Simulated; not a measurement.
# The silver atom (doublet): density functionals in def2-SVPD, part 2 of 2

The steps go on from the part before.

## (11) r2SCAN0 (unrestricted)

File in.yaml:

```yaml
crystal:
  periodic: [false, false, false]
  atoms:
    - {symbol: Ag, position_ang: [0.000000, 0.000000, 0.000000]}
basis:
  gaussian: {orbitals: def2-SVPD}
magnetization: {spin_polarized: true, initial_magnetization: 1}
hamiltonian: {xc: {name: r2SCAN0}}
```

Started as:

```
dft run in.yaml --threads 1 --pin off --events-out ev --progress --plain --max-ram 2393MiB
```

Output (excerpt; [...] marks lines left out):

```text
Functional definition: r2SCAN0
  name "r2SCAN0"
  cite "Bursch, Neugebauer, Ehlert & Grimme, J. Chem. Phys. 156, 134105 (2022) doi:10.1063/5.0086040"
  cite "Furness, Kaplan, Ning, Perdew & Sun, J. Phys. Chem. Lett. 11, 8208 (2020) doi:10.1021/acs.jpclett.0c02405"
  cite "Furness, Kaplan, Ning, Perdew & Sun, J. Phys. Chem. Lett. 11, 9248 (2020) doi:10.1021/acs.jpclett.0c03077"
  parent r2scan
[...]
233 factors; integrals over basis functions are off by at most 2.4e-4 eV
[...]
mean field -3998.57345321 eV, -146.9448640751 hartree, gradient 7.6e-5 eV, S^2 0.751946; 0 other end points of the search recorded, 0 dependent functions left out
reference -3998.57346739 eV, -146.9448645960 hartree; 10, 9 occupied and 24, 25 virtual orbitals, 233 factors
Total energy: -3998.57346739 eV, -146.9448645960 hartree
```

Wall time 2.2 s (1 thread of Arm Neoverse V2, shared host).

From the report: ⟨S²⟩ of the determinant 0.752 (pure doublet: 0.75).

## (12) BHLYP (unrestricted)

Edit in.yaml of step 11 so:

```diff
@@ -7,2 +7,2 @@
 magnetization: {spin_polarized: true, initial_magnetization: 1}
-hamiltonian: {xc: {name: r2SCAN0}}
+hamiltonian: {xc: {name: BHLYP}}
```

Same command.

Output:

```text
Functional definition: BHLYP
  name "BHLYP"
  cite "Becke, J. Chem. Phys. 98, 1372 (1993) doi:10.1063/1.464304"
  cite "Becke, Phys. Rev. A 38, 3098 (1988) doi:10.1103/PhysRevA.38.3098"
  cite "Lee, Yang & Parr, Phys. Rev. B 37, 785 (1988) doi:10.1103/PhysRevB.37.785"
  parameter a = 0.5
  exchange = (1 - a)*b88_x + a*exact_x
  correlation = lyp_c
233 factors; integrals over basis functions are off by at most 2.4e-4 eV
mean field evaluation 1: about -3994.3921 eV, gradient 1.7e1 eV
mean field evaluation 2: about -3994.4167 eV, gradient 1.9e1 eV
mean field evaluation 4: about -3995.7949 eV, gradient 5.3e-1 eV
mean field evaluation 8: about -3995.8052 eV, gradient 1.2e-2 eV
mean field -3995.80521233 eV, -146.8431330991 hartree, gradient 1.0e-5 eV, S^2 0.750464; 0 other end points of the search recorded, 0 dependent functions left out
reference -3995.80531510 eV, -146.8431368759 hartree; 10, 9 occupied and 24, 25 virtual orbitals, 233 factors
Total energy: -3995.80531510 eV, -146.8431368759 hartree
```

Wall time 0.96 s (1 thread of Arm Neoverse V2, shared host).

From the report: ⟨S²⟩ of the determinant 0.750 (pure doublet: 0.75).

## (13) CAM-B3LYP (unrestricted)

Edit in.yaml of step 12 so:

```diff
@@ -7,2 +7,2 @@
 magnetization: {spin_polarized: true, initial_magnetization: 1}
-hamiltonian: {xc: {name: BHLYP}}
+hamiltonian: {xc: {name: CAM-B3LYP}}
```

Same command.

Output (excerpt; [...] marks lines left out):

```text
Functional definition: CAM-B3LYP
  name "CAM-B3LYP"
  cite "Yanai, Tew & Handy, Chem. Phys. Lett. 393, 51 (2004) doi:10.1016/j.cplett.2004.06.011"
  cite "Iikura, Tsuneda, Yanai & Hirao, J. Chem. Phys. 115, 3540 (2001) doi:10.1063/1.1383587"
  cite "Becke, Phys. Rev. A 38, 3098 (1988) doi:10.1103/PhysRevA.38.3098"
  cite "Lee, Yang & Parr, Phys. Rev. B 37, 785 (1988) doi:10.1103/PhysRevB.37.785"
  cite "Vosko, Wilk & Nusair, Can. J. Phys. 58, 1200 (1980) doi:10.1139/p80-159"
[...]
  # Exact exchange under (alpha + beta erf(omega r))/r, Becke's under what is left of 1/r.
[...]
233 factors; integrals over basis functions are off by at most 2.4e-4 eV
69 factors; integrals over basis functions are off by at most 5.6e-5 eV
[...]
mean field -3997.37675173 eV, -146.9008861068 hartree, gradient 2.2e-5 eV, S^2 0.750401; 0 other end points of the search recorded, 0 dependent functions left out
reference -3997.37682652 eV, -146.9008888554 hartree; 10, 9 occupied and 24, 25 virtual orbitals, 233 factors
Total energy: -3997.37682652 eV, -146.9008888554 hartree
```

It took 1.1 s on 1 thread of Arm Neoverse V2, shared host.

From the report: ⟨S²⟩ of the determinant 0.750 (pure doublet: 0.75).

## (14) wB97X-V (unrestricted)

Edit in.yaml of step 13 so:

```diff
@@ -7,2 +7,2 @@
 magnetization: {spin_polarized: true, initial_magnetization: 1}
-hamiltonian: {xc: {name: CAM-B3LYP}}
+hamiltonian: {xc: {name: wB97X-V}}
```

The command is unchanged.

Output (excerpt; [...] marks lines left out):

```text
Functional definition: wB97X-V
  name "wB97X-V"
  cite "Mardirossian & Head-Gordon, Phys. Chem. Chem. Phys. 16, 9904 (2014) doi:10.1039/C3CP54374A"
  cite "Becke, J. Chem. Phys. 107, 8554 (1997) doi:10.1063/1.475007"
  cite "Vydrov & Van Voorhis, J. Chem. Phys. 133, 244103 (2010) doi:10.1063/1.3521275"
[...]
      + integral(e_c_pw_opposite_spin*poly(b97_u_opposite, cos0, cos1)) + vv10(b, c)
233 factors; integrals over basis functions are off by at most 2.4e-4 eV
60 factors; integrals over basis functions are off by at most 1.3e-4 eV
[...]
mean field -3997.34287499 eV, -146.8996411596 hartree, gradient 4.2e-5 eV, S^2 0.750238; 0 other end points of the search recorded, 0 dependent functions left out
reference -3997.34287719 eV, -146.8996412402 hartree; 10, 9 occupied and 24, 25 virtual orbitals, 233 factors
Total energy: -3997.34287719 eV, -146.8996412402 hartree
```

Run time: 4.1 s. Hardware: 1 thread of Arm Neoverse V2, shared host.

From the report: ⟨S²⟩ of the determinant 0.750 (pure doublet: 0.75).

## (15) wB97M-V (unrestricted)

Edit in.yaml of step 14 so:

```diff
@@ -7,2 +7,3 @@
 magnetization: {spin_polarized: true, initial_magnetization: 1}
-hamiltonian: {xc: {name: wB97X-V}}
+hamiltonian: {xc: {name: wB97M-V}}
+output: {orbitals: {seedname: orbitals}}
```

Same command.

Output (excerpt; [...] marks lines left out):

```text
Functional definition: wB97M-V
  name "wB97M-V"
  cite "Mardirossian & Head-Gordon, J. Chem. Phys. 144, 214110 (2016) doi:10.1063/1.4952647"
  cite "Becke, J. Chem. Phys. 107, 8554 (1997) doi:10.1063/1.475007"
  cite "Vydrov & Van Voorhis, J. Chem. Phys. 133, 244103 (2010) doi:10.1063/1.3521275"
  # Of w^i u^j: cxij and so on, Table III.
[...]
  gx(w, u) = 1 - cx + cx01*u + cx10*w
  gss(w, u) = css00 + css04*u^4 + css10*w + css20*w^2 + css43*w^4*u^3
  gos(w, u) = cos00 + cos10*w + (cos20 + cos21*u)*w^2 + (cos60 + cos61*u)*w^6
[...]
      + integral(e_c_pw_mod_opposite_spin*gos(b97_w_opposite, b97_u_opposite)) + vv10(b, c)
233 factors; integrals over basis functions are off by at most 2.4e-4 eV
60 factors; integrals over basis functions are off by at most 1.3e-4 eV
[...]
mean field -3996.28890540 eV, -146.8609084915 hartree, gradient 4.7e-5 eV, S^2 0.750077; 0 other end points of the search recorded, 0 dependent functions left out
reference -3996.28893705 eV, -146.8609096546 hartree; 10, 9 occupied and 24, 25 virtual orbitals, 233 factors
Total energy: -3996.28893705 eV, -146.8609096546 hartree
```

Run time: 4.5 s. Hardware: 1 thread of Arm Neoverse V2, shared host.

From the report: ⟨S²⟩ of the determinant 0.750 (pure doublet: 0.75).

## (16) HSE06 (unrestricted)

Edit in.yaml of step 15 so:

```diff
@@ -7,3 +7,2 @@
 magnetization: {spin_polarized: true, initial_magnetization: 1}
-hamiltonian: {xc: {name: wB97M-V}}
-output: {orbitals: {seedname: orbitals}}
+hamiltonian: {xc: {name: HSE06}}
```

Launched as before.

Output (excerpt; [...] marks lines left out):

```text
Functional definition: HSE06
  name "HSE06"
  cite "Heyd, Scuseria & Ernzerhof, J. Chem. Phys. 118, 8207 (2003) doi:10.1063/1.1564060"
  cite "Krukau, Vydrov, Izmaylov & Scuseria, J. Chem. Phys. 125, 224106 (2006) doi:10.1063/1.2404663"
  cite "Heyd & Scuseria, J. Chem. Phys. 120, 7274 (2004) doi:10.1063/1.1668634"
  cite "Ernzerhof & Perdew, J. Chem. Phys. 109, 3313 (1998) doi:10.1063/1.476928"
  cite "Perdew, Burke & Ernzerhof, Phys. Rev. Lett. 77, 3865 (1996) doi:10.1103/PhysRevLett.77.3865"
  parent pbe
[...]
  # The whole range is PBE's own exchange, as in plane waves. The composition of these papers is wPBEh.
[...]
233 factors; integrals over basis functions are off by at most 2.4e-4 eV
35 factors; integrals over basis functions are off by at most 4.8e-5 eV
[...]
mean field -3998.15819339 eV, -146.9296035580 hartree, gradient 2.5e-5 eV, S^2 0.751226; 0 other end points of the search recorded, 0 dependent functions left out
reference -3998.15822914 eV, -146.9296048720 hartree; 10, 9 occupied and 24, 25 virtual orbitals, 233 factors
Total energy: -3998.15822914 eV, -146.9296048720 hartree
```

Run time: 1.1 s. Hardware: 1 thread of Arm Neoverse V2, shared host.

From the report: ⟨S²⟩ of the determinant 0.751 (pure doublet: 0.75).

## (17) B2PLYP (unrestricted)

Edit in.yaml of step 16 so:

```diff
@@ -7,2 +7,3 @@
 magnetization: {spin_polarized: true, initial_magnetization: 1}
-hamiltonian: {xc: {name: HSE06}}
+hamiltonian: {xc: {name: B2PLYP}}
+correlation: {electrons: outside_noble_gas}
```

The command is unchanged.

Output (excerpt; [...] marks lines left out):

```text
Functional definition: B2PLYP
  name "B2PLYP"
  cite "Grimme, J. Chem. Phys. 124, 034108 (2006) doi:10.1063/1.2148954"
  cite "Becke, Phys. Rev. A 38, 3098 (1988) doi:10.1103/PhysRevA.38.3098"
  cite "Lee, Yang & Parr, Phys. Rev. B 37, 785 (1988) doi:10.1103/PhysRevB.37.785"
[...]
233 factors; integrals over basis functions are off by at most 2.4e-4 eV
[...]
mean field -3990.52464020 eV, -146.6490756527 hartree, gradient 4.9e-6 eV, S^2 0.750790; 0 other end points of the search recorded, 0 dependent functions left out
4 core orbitals not correlated: weight in the atoms' cores, before any rotation towards them, 1.000 or more for the frozen orbitals, at most 0.000 for the correlated occupied ones
reference -3990.52473552 eV, -146.6490791557 hartree; 6, 5 occupied and 24, 25 virtual orbitals, 233 factors
second order -7.37080576 eV of doubles, -0.00000000 eV of singles
Total energy: -3992.51485308 eV, -146.7222146269 hartree
```

Run time: 1.1 s. Hardware: 1 thread of Arm Neoverse V2, shared host.

From the report: ⟨S²⟩ of the determinant 0.751 (pure doublet: 0.75).

## (18) PBE-QIDH (unrestricted)

Edit in.yaml of step 17 so:

```diff
@@ -7,3 +7,3 @@
 magnetization: {spin_polarized: true, initial_magnetization: 1}
-hamiltonian: {xc: {name: B2PLYP}}
+hamiltonian: {xc: {name: PBE-QIDH}}
 correlation: {electrons: outside_noble_gas}
```

Same command.

Output (excerpt; [...] marks lines left out):

```text
Functional definition: PBE-QIDH
  name "PBE-QIDH"
  cite "Brémond, Sancho-García, Pérez-Jiménez & Adamo, J. Chem. Phys. 141, 031101 (2014) doi:10.1063/1.4890314"
  cite "Perdew, Burke & Ernzerhof, Phys. Rev. Lett. 77, 3865 (1996) doi:10.1103/PhysRevLett.77.3865"
[...]
233 factors; integrals over basis functions are off by at most 2.4e-4 eV
[...]
mean field -3990.21297278 eV, -146.6376220862 hartree, gradient 7.3e-6 eV, S^2 0.751405; 0 other end points of the search recorded, 0 dependent functions left out
4 core orbitals not correlated: weight in the atoms' cores, before any rotation towards them, 1.000 or more for the frozen orbitals, at most 0.000 for the correlated occupied ones
reference -3990.21298286 eV, -146.6376224564 hartree; 6, 5 occupied and 24, 25 virtual orbitals, 233 factors
second order -6.94850327 eV of doubles, -0.00000000 eV of singles
Total energy: -3992.52915061 eV, -146.7227400516 hartree
```

Wall time 1.1 s (1 thread of Arm Neoverse V2, shared host).

From the report: ⟨S²⟩ of the determinant 0.751 (pure doublet: 0.75).

## (19) RPA-PBE

File in.yaml:

```yaml
crystal:
  periodic: [false, false, false]
  atoms:
    - {symbol: Ag, position_ang: [0.000000, 0.000000, 0.000000]}
basis:
  gaussian: {orbitals: def2-SVPD}
magnetization: {spin_polarized: true, initial_magnetization: 1}
hamiltonian: {xc: {name: PBE}}
correlation: {method: rpa, electrons: outside_noble_gas}
```

Same command.

Output (excerpt; [...] marks lines left out):

```text
Functional definition: PBE
  name "PBE"
  cite "Perdew, Burke & Ernzerhof, Phys. Rev. Lett. 77, 3865 (1996) doi:10.1103/PhysRevLett.77.3865"
  parent pbe
[...]
233 factors; integrals over basis functions are off by at most 2.4e-4 eV
[...]
mean field -3998.59366688 eV, -146.9456069137 hartree, gradient 1.8e-6 eV, S^2 0.751230; 0 other end points of the search recorded, 0 dependent functions left out
4 core orbitals not correlated: weight in the atoms' cores, before any rotation towards them, 1.000 or more for the frozen orbitals, at most 0.000 for the correlated occupied ones
reference -3974.75786447 eV, -146.0696573318 hartree; 6, 5 occupied and 24, 25 virtual orbitals, 233 factors
Total energy: -3983.25453111 eV, -146.3819040712 hartree
```

Run time: 0.75 s. Hardware: 1 thread of Arm Neoverse V2, shared host.

From the report: ⟨S²⟩ of the determinant 0.751 (pure doublet: 0.75).

## (20) Side by side

```tsv
functional	energy (eV)	⟨S²⟩	time
SPW92	-3991.0621	0.751	0.33 s
PBE	-3998.5937	0.751	0.66 s
BLYP	-3997.4767	0.751	0.81 s
revPBE	-3999.9450	0.752	0.63 s
r2SCAN	-3999.5461	0.753	1.6 s
B97M-V	-3998.0514	0.751	2.5 s
PBE0	-3998.1783	0.751	0.93 s
B3LYP	-3999.8513	0.751	0.93 s
r2SCANh	-3999.1527	0.752	1.6 s
r2SCAN0	-3998.5735	0.752	2.2 s
BHLYP	-3995.8053	0.750	0.96 s
CAM-B3LYP	-3997.3768	0.750	1.1 s
wB97X-V	-3997.3429	0.750	4.1 s
wB97M-V	-3996.2889	0.750	4.5 s
HSE06	-3998.1582	0.751	1.1 s
B2PLYP	-3992.5149	0.751	1.1 s
PBE-QIDH	-3992.5292	0.751	1.1 s
RPA-PBE	-3983.2545	0.751	0.75 s
```

Orbital levels of the runs that wrote orbitals: PBE HOMO -4.71, LUMO -3.91 eV; PBE0 HOMO -5.31, LUMO -2.80 eV; wB97M-V HOMO -6.95, LUMO -1.34 eV.

## (21) Outcome

This closing draws on all 2 parts.

| quantity | value |
| --- | --- |
| spread of total energies | 16.7 eV |
| quickest, slowest | SPW92 0.33 s, wB97M-V 4.5 s |

**Reading.** Total energies of different functionals can't be ranked; only differences within one functional count. These atomic energies are the zero for atomisation energies at the same level.
